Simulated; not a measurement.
# Au₂S: a line through a two-coordinate scan, part 2 of 2

How does the energy of Au2S (Pn-3m, No. 224; 6 atoms in the cell) vary with volume per atom, at c/a of the conventional cell = 1.024?

DFT PBE, scalar-relativistic, plane waves, PAW.

## 9. Point (26.08 Å³, 1.024)

The input, input.yaml:

```yaml
crystal:
  lattice:
    - [5.3453945829, 0.0, 0.0]
    - [0.0, 5.3453945829, 0.0]
    - [0.0, 0.0, 5.4758222107]
  atoms:
    - { symbol: S, position: [0.0, 0.0, 0.0] }
    - { symbol: S, position: [0.5, 0.5, 0.5] }
    - { symbol: Au, position: [0.25, 0.25, 0.25] }
    - { symbol: Au, position: [0.25, 0.75, 0.75] }
    - { symbol: Au, position: [0.75, 0.75, 0.25] }
    - { symbol: Au, position: [0.75, 0.25, 0.75] }
basis:
  ecutwfc: 280.0
kpoints:
  mp_grid: { grid: [6, 6, 6] }
hamiltonian:
  xc: pbe
scf:
  occupations: { method: gaussian, width: 0.05 }
output:
  forces: true
  stress: true
  eigenvalues: true
```

The run is started by

```console
$ dft run input.yaml --threads 2 --pin off --max-ram 4096MiB --backend cpu --events-out ev --progress --plain --runs-dir out
```

The log of the run (excerpt; [...] marks lines left out):

```text
Warning: basis.ecutwfc = 280 eV is below the records' recommended 420 eV, and the density's cutoff is lower with it unless basis.ecutrho_ratio is high enough to keep the records' density cutoff: compare with a run at a higher cutoff
Warning: RAYON_NUM_THREADS=2 ignored (pool sized by the plan → 2); use --threads N
[...]
Pseudopotentials: kind: paw
Pseudopotential: S, paw, valence charge 6, recommended cutoff 420 eV (normal), S.paw
Pseudopotential: Au, paw, valence charge 19, recommended cutoff 420 eV (normal), Au.paw
Functional definition: PBE
[...]
Crystal: 6 atoms, lattice volume = 156.462 Å³
Basis set: ecut = 280 eV, 1687 PW (Γ), exchange–correlation on 60×60×60 points (8 copies of the dense FFT grid, shifted against one another)
Bands: 53, of which v1, the nominal top of the filled ones, is band 44 counted from 1 (43 counted from 0)
Symmetry: 16 space group operations
Space group: P42/nnm (ITA 134), of the structure as read, at distance tolerance 5.4e-5 Å
k-points: 40 of 216
[...]
SCF iter   1: F=—  HF=-54400.622122 eV  |F-HF|=—  |Δ(HF+E_count)|=         —  Δρ=9.93e-3  dr2=6.74e-2  ethr=1.77e-3  ⟨swp⟩=7.4  Hψ=8273  notcnv=0  defer=12
[...]
SCF iter   7: F=-54400.615385 eV  HF=-54400.615385 eV  |F-HF|=9.40e-9  |Δ(HF+E_count)|=   8.78e-8  Δρ=1.78e-6  dr2=5.61e-9  ethr=1.14e-10  ⟨swp⟩=8.8  Hψ=7902  notcnv=0
[...]
SCF converged after 7 iterations
Free energy (F): -54400.615385 eV
[...]
E sigma→0 (E₀):  -54400.615385 eV
Fermi energy:    8.816136 eV
[...]
--- Forces (eV/Å), atoms counted from 1 ---
  atom   1  S      0.00000000     0.00000000     0.00000000
  atom   2  S     -0.00000000     0.00000000    -0.00000000
  atom   3  Au     0.00000000    -0.00000000    -0.00000000
  atom   4  Au     0.00000000    -0.00000000    -0.00000000
  atom   5  Au     0.00000000    -0.00000000    -0.00000000
  atom   6  Au     0.00000000    -0.00000000    -0.00000000
[...]
--- Stress (GPa, compression-positive) ---
       -1.867968       0.000000       0.000000
        0.000000      -1.867968       0.000000
        0.000000       0.000000      -2.161287
  P = ⅓ Tr σ = -1.9657 GPa (-19.657 kbar)
--- Band table (eV; the first three rows and the last of 40) ---
[...]
```

Run time: 3.7 s. Hardware: 2 threads of Arm Neoverse V2, shared host; peak memory 0.42 GiB.

On the map this point reads 4.1 meV/atom.

## 10. The run at (26.89 Å³, 1.024)

Changes to input.yaml since step 9:

```diff
@@ -2,5 +2,5 @@
   lattice:
-    - [5.3453945829, 0.0, 0.0]
-    - [0.0, 5.3453945829, 0.0]
-    - [0.0, 0.0, 5.4758222107]
+    - [5.4000432784, 0.0, 0.0]
+    - [0.0, 5.4000432784, 0.0]
+    - [0.0, 0.0, 5.5318043343]
   atoms:
```

The run is started by

```console
$ dft run input.yaml --threads 2 --pin off --max-ram 4096MiB --backend cpu --events-out ev --progress --plain --runs-dir out
```

The log of the run (excerpt; [...] marks lines left out):

```text
Warning: basis.ecutwfc = 280 eV is below the records' recommended 420 eV, and the density's cutoff is lower with it unless basis.ecutrho_ratio is high enough to keep the records' density cutoff: compare with a run at a higher cutoff
Warning: RAYON_NUM_THREADS=2 ignored (pool sized by the plan → 2); use --threads N
[...]
Pseudopotentials: kind: paw
Pseudopotential: S, paw, valence charge 6, recommended cutoff 420 eV (normal), S.paw
Pseudopotential: Au, paw, valence charge 19, recommended cutoff 420 eV (normal), Au.paw
Functional definition: PBE
[...]
Crystal: 6 atoms, lattice volume = 161.310 Å³
Basis set: ecut = 280 eV, 1743 PW (Γ), exchange–correlation on 60×60×64 points (8 copies of the dense FFT grid, shifted against one another)
Bands: 53, of which v1, the nominal top of the filled ones, is band 44 counted from 1 (43 counted from 0)
Symmetry: 16 space group operations
Space group: P42/nnm (ITA 134), of the structure as read, at distance tolerance 5.4e-5 Å
k-points: 40 of 216
[...]
SCF iter   1: F=—  HF=-54400.531185 eV  |F-HF|=—  |Δ(HF+E_count)|=         —  Δρ=9.83e-3  dr2=6.81e-2  ethr=1.77e-3  ⟨swp⟩=7.5  Hψ=8286  notcnv=0  defer=11
[...]
SCF iter   7: F=-54400.524997 eV  HF=-54400.524997 eV  |F-HF|=1.45e-8  |Δ(HF+E_count)|=   1.13e-7  Δρ=2.01e-6  dr2=7.78e-9  ethr=1.14e-10  ⟨swp⟩=8.7  Hψ=7961  notcnv=0
[...]
SCF converged after 7 iterations
Free energy (F): -54400.524997 eV
[...]
E sigma→0 (E₀):  -54400.524997 eV
Fermi energy:    8.271124 eV
[...]
--- Forces (eV/Å), atoms counted from 1 ---
  atom   1  S      0.00000000     0.00000000     0.00000000
  atom   2  S      0.00000000     0.00000000     0.00000000
  atom   3  Au     0.00000000    -0.00000000    -0.00000000
  atom   4  Au     0.00000000     0.00000000     0.00000000
  atom   5  Au     0.00000000    -0.00000000     0.00000000
  atom   6  Au     0.00000000     0.00000000    -0.00000000
[...]
--- Stress (GPa, compression-positive) ---
       -3.467033       0.000000       0.000000
        0.000000      -3.467033       0.000000
        0.000000       0.000000      -3.798629
  P = ⅓ Tr σ = -3.5776 GPa (-35.776 kbar)
--- Band table (eV; the first three rows and the last of 40) ---
[...]
```

Wall time 3.9 s (2 threads of Arm Neoverse V2, shared host); peak memory 0.42 GiB.

That is 19 meV/atom from the zero.

## 11. The run at (27.69 Å³, 1.024)

Changes to input.yaml since step 10:

```diff
@@ -2,5 +2,5 @@
   lattice:
-    - [5.4000432784, 0.0, 0.0]
-    - [0.0, 5.4000432784, 0.0]
-    - [0.0, 0.0, 5.5318043343]
+    - [5.4536733585, 0.0, 0.0]
+    - [0.0, 5.4536733585, 0.0]
+    - [0.0, 0.0, 5.5867429885]
   atoms:
```

The run is started by

```console
$ dft run input.yaml --threads 2 --pin off --max-ram 4096MiB --backend cpu --events-out ev --progress --plain --runs-dir out
```

The log of the run (excerpt; [...] marks lines left out):

```text
[...]
SCF converged after 7 iterations
Free energy (F): -54400.395420 eV
[...]
E sigma→0 (E₀):  -54400.395420 eV
Fermi energy:    7.763979 eV
[...]
--- Forces (eV/Å), atoms counted from 1 ---
  atom   1  S      0.00000000     0.00000000     0.00000000
  atom   2  S      0.00000000     0.00000000     0.00000000
  atom   3  Au     0.00000000    -0.00000000     0.00000000
  atom   4  Au     0.00000000     0.00000000     0.00000000
  atom   5  Au     0.00000000    -0.00000000     0.00000000
  atom   6  Au     0.00000000    -0.00000000     0.00000000
[...]
--- Stress (GPa, compression-positive) ---
       -4.739317       0.000000       0.000000
        0.000000      -4.739317       0.000000
        0.000000       0.000000      -5.098985
  P = ⅓ Tr σ = -4.8592 GPa (-48.592 kbar)
--- Band table (eV; the first three rows and the last of 40) ---
[...]
```

Wall time 3.8 s (2 threads of Arm Neoverse V2, shared host); peak memory 0.43 GiB.

That is 41 meV/atom from the zero.

## 12. Point (28.50 Å³, 1.024)

Changes to input.yaml since step 11:

```diff
@@ -2,5 +2,5 @@
   lattice:
-    - [5.4536733585, 0.0, 0.0]
-    - [0.0, 5.4536733585, 0.0]
-    - [0.0, 0.0, 5.5867429885]
+    - [5.5062689171, 0.0, 0.0]
+    - [0.0, 5.5062689171, 0.0]
+    - [0.0, 0.0, 5.6406218786]
   atoms:
```

The run is started by

```console
$ dft run input.yaml --threads 2 --pin off --max-ram 4096MiB --backend cpu --events-out ev --progress --plain --runs-dir out
```

The log of the run (excerpt; [...] marks lines left out):

```text
Warning: basis.ecutwfc = 280 eV is below the records' recommended 420 eV, and the density's cutoff is lower with it unless basis.ecutrho_ratio is high enough to keep the records' density cutoff: compare with a run at a higher cutoff
Warning: RAYON_NUM_THREADS=2 ignored (pool sized by the plan → 2); use --threads N
[...]
Pseudopotentials: kind: paw
Pseudopotential: S, paw, valence charge 6, recommended cutoff 420 eV (normal), S.paw
Pseudopotential: Au, paw, valence charge 19, recommended cutoff 420 eV (normal), Au.paw
Functional definition: PBE
[...]
Crystal: 6 atoms, lattice volume = 171.018 Å³
Basis set: ecut = 280 eV, 1831 PW (Γ), exchange–correlation on 64×64×64 points (8 copies of the dense FFT grid, shifted against one another)
Bands: 53, of which v1, the nominal top of the filled ones, is band 44 counted from 1 (43 counted from 0)
Symmetry: 16 space group operations
Space group: P42/nnm (ITA 134), of the structure as read, at distance tolerance 5.6e-5 Å
k-points: 40 of 216
[...]
SCF iter   1: F=—  HF=-54400.241018 eV  |F-HF|=—  |Δ(HF+E_count)|=         —  Δρ=9.61e-3  dr2=6.92e-2  ethr=1.77e-3  ⟨swp⟩=7.7  Hψ=8296  notcnv=0  defer=11
[...]
SCF iter   7: F=-54400.235636 eV  HF=-54400.235636 eV  |F-HF|=2.48e-8  |Δ(HF+E_count)|=   1.79e-7  Δρ=2.29e-6  dr2=1.16e-8  ethr=1.14e-10  ⟨swp⟩=9.2  Hψ=8208  notcnv=0
[...]
SCF converged after 7 iterations
Free energy (F): -54400.235636 eV
[...]
E sigma→0 (E₀):  -54400.235636 eV
Fermi energy:    7.286476 eV
[...]
--- Forces (eV/Å), atoms counted from 1 ---
  atom   1  S      0.00000000     0.00000000    -0.00000000
  atom   2  S      0.00000000     0.00000000     0.00000000
  atom   3  Au     0.00000000    -0.00000000     0.00000000
  atom   4  Au     0.00000000     0.00000000     0.00000000
  atom   5  Au     0.00000000    -0.00000000    -0.00000000
  atom   6  Au     0.00000000     0.00000000     0.00000000
[...]
--- Stress (GPa, compression-positive) ---
       -5.777952       0.000000       0.000000
        0.000000      -5.777952       0.000000
        0.000000       0.000000      -6.177893
  P = ⅓ Tr σ = -5.9113 GPa (-59.113 kbar)
--- Band table (eV; the first three rows and the last of 40) ---
[...]
```

Wall time 4.3 s (2 threads of Arm Neoverse V2, shared host); peak memory 0.43 GiB.

On the map this point reads 67 meV/atom.

## 13. The run at (29.31 Å³, 1.024)

Changes to input.yaml since step 12:

```diff
@@ -2,5 +2,5 @@
   lattice:
-    - [5.5062689171, 0.0, 0.0]
-    - [0.0, 5.5062689171, 0.0]
-    - [0.0, 0.0, 5.6406218786]
+    - [5.5578152405, 0.0, 0.0]
+    - [0.0, 5.5578152405, 0.0]
+    - [0.0, 0.0, 5.6934259324]
   atoms:
```

The run is started by

```console
$ dft run input.yaml --threads 2 --pin off --max-ram 4096MiB --backend cpu --events-out ev --progress --plain --runs-dir out
```

The log of the run (excerpt; [...] marks lines left out):

```text
[...]
SCF converged after 7 iterations
Free energy (F): -54400.046424 eV
[...]
E sigma→0 (E₀):  -54400.046424 eV
Fermi energy:    6.838594 eV
[...]
--- Forces (eV/Å), atoms counted from 1 ---
  atom   1  S      0.00000000     0.00000000     0.00000000
  atom   2  S      0.00000000     0.00000000     0.00000000
  atom   3  Au     0.00000000    -0.00000000     0.00000000
  atom   4  Au     0.00000000     0.00000000     0.00000000
  atom   5  Au     0.00000000    -0.00000000    -0.00000000
  atom   6  Au     0.00000000     0.00000000     0.00000000
[...]
--- Stress (GPa, compression-positive) ---
       -6.612123       0.000000       0.000000
        0.000000      -6.612123       0.000000
        0.000000       0.000000      -7.037221
  P = ⅓ Tr σ = -6.7538 GPa (-67.538 kbar)
--- Band table (eV; the first three rows and the last of 40) ---
[...]
```

Wall time 4 s (2 threads of Arm Neoverse V2, shared host); peak memory 0.44 GiB.

Energy on the map's scale: 99 meV/atom.

## 14. Results

This closing draws on all 2 parts.

| volume per atom (Å³) | step | energy (meV/atom) | slope (meV/atom per Å³) | pressure (GPa) | band gap on the k-mesh (eV) |
| --- | --- | --- | --- | --- | --- |
| 21.23 | 3 | 198 | −117 | 18.8 | 1.35 |
| 22.03 | 4 | 117 | −84 | 13.4 | 1.54 |
| 22.84 | 5 | 63 | −56 | 9.0 | 1.72 |
| 23.65 | 6 | 25 | −34 | 5.4 | 1.90 |
| 24.46 | 7 | 4.7 | −15 | 2.4 | 2.05 |
| 25.27 | 8 | −0.7 | 0 | 0.0 | 1.92 |
| 26.08 | 9 | 4.1 | 12 | −2.0 | 1.74 |
| 26.89 | 10 | 19 | 22 | −3.6 | 1.59 |
| 27.69 | 11 | 41 | 30 | −4.9 | 1.46 |
| 28.50 | 12 | 67 | 37 | −5.9 | 1.33 |
| 29.31 | 13 | 99 | 42 | −6.8 | 1.23 |

Energies count from the relaxed crystal. Slopes come from the forces (and the stress, where the cell changes), not from differences of energies.

Along the line the energy is lowest at 25.27 Å³, −0.7 meV/atom from the zero. The highest point computed, at 21.23 Å³, lies 198 meV/atom above the lowest. This is one cut through a surface in two coordinates; it holds the lowest point sampled, which need not be a minimum. The cutoff or the k-mesh is coarse on purpose, so the map is rough. Spin-orbit coupling is left out, which matters for the bands of Au. In some runs cutoff or mesh lie under the advised values, so their numbers carry a basis error.

These are semilocal Kohn-Sham gaps, which aren't the measured quantity. Such gaps usually fall short of the measured ones.
